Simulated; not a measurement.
## BiTeBr under changes of volume

One of the cells (36.500 Å³/atom); the others are scaled copies at fixed shape and fractional positions:

```
CELL_PARAMETERS angstrom
4.30963 0.00000 0.00000
-2.15481 3.73224 0.00000
0.00000 0.00000 6.80777
ATOMIC_POSITIONS crystal
Bi 0.00000 0.00000 0.00615
Te 0.33333 0.66667 0.26093
Br 0.66667 0.33333 0.73292
```

The cell is a database's computed one.

* Program: an electronic-structure code
* Functional: PBEsol
* Potentials or basis: all-electron LAPW, scalar-relativistic
* Basis error allowed: 0.001 eV/atom
* k mesh: 7 × 7 × 4
* Occupations: fermi-dirac, width 0.05 eV
* Spin: no spin polarisation

| volume (Å³/atom) | energy over the lowest point (meV/atom) | pressure (GPa) | largest force (eV/Å) |
| --- | --- | --- | --- |
| 34.310 | 5.94 | 1.6 | 0.488 |
| 35.040 | 0.80 | 0.6 | 0.285 |
| 35.770 | 0.00 | -0.3 | 0.111 |
| 36.500 | 3.07 | -1.1 | 0.111 |
| 37.230 | 9.60 | -1.8 | 0.238 |
| 37.960 | ? | ? | ? |
| 38.690 | 31.55 | -3.0 | 0.527 |

Q: What does the run at 37.960 Å³/atom give?

A: Energy over the lowest point 19.20 meV/atom; pressure -2.4 GPa; largest force 0.388 eV/Å.

Worked out: A Birch-Murnaghan fit of order 3 (a polynomial in V^(-2/3)) to the other rows has its minimum at 35.55 Å³/atom with B0 = V·E''(V) = 43 GPa and B' = 4.6 at fixed shape and positions, which overstates the stiffness. It gives 19.20 meV/atom at 37.960 Å³/atom, against the run's 19.20, and -dE/dV = -2.4 GPa, against -2.4.

Energies are extrapolated to zero smearing.

Caveats: this functional lacks dispersion, which binds the layers, so the pressure and a relaxed spacing across them are unreliable.

Run times: 7 timed runs behind this (PBEsol single point; inputs of 3 atoms) took 25 to 32 s of wall time each (median 30 s), on 2 threads of Arm Neoverse V2. Launch command: `dft run input.yaml --threads 2 --pin off --max-ram 8192MiB --backend cpu --events-out ev --progress --plain --runs-dir out`. The hosts were shared with other jobs. The program was a development build.
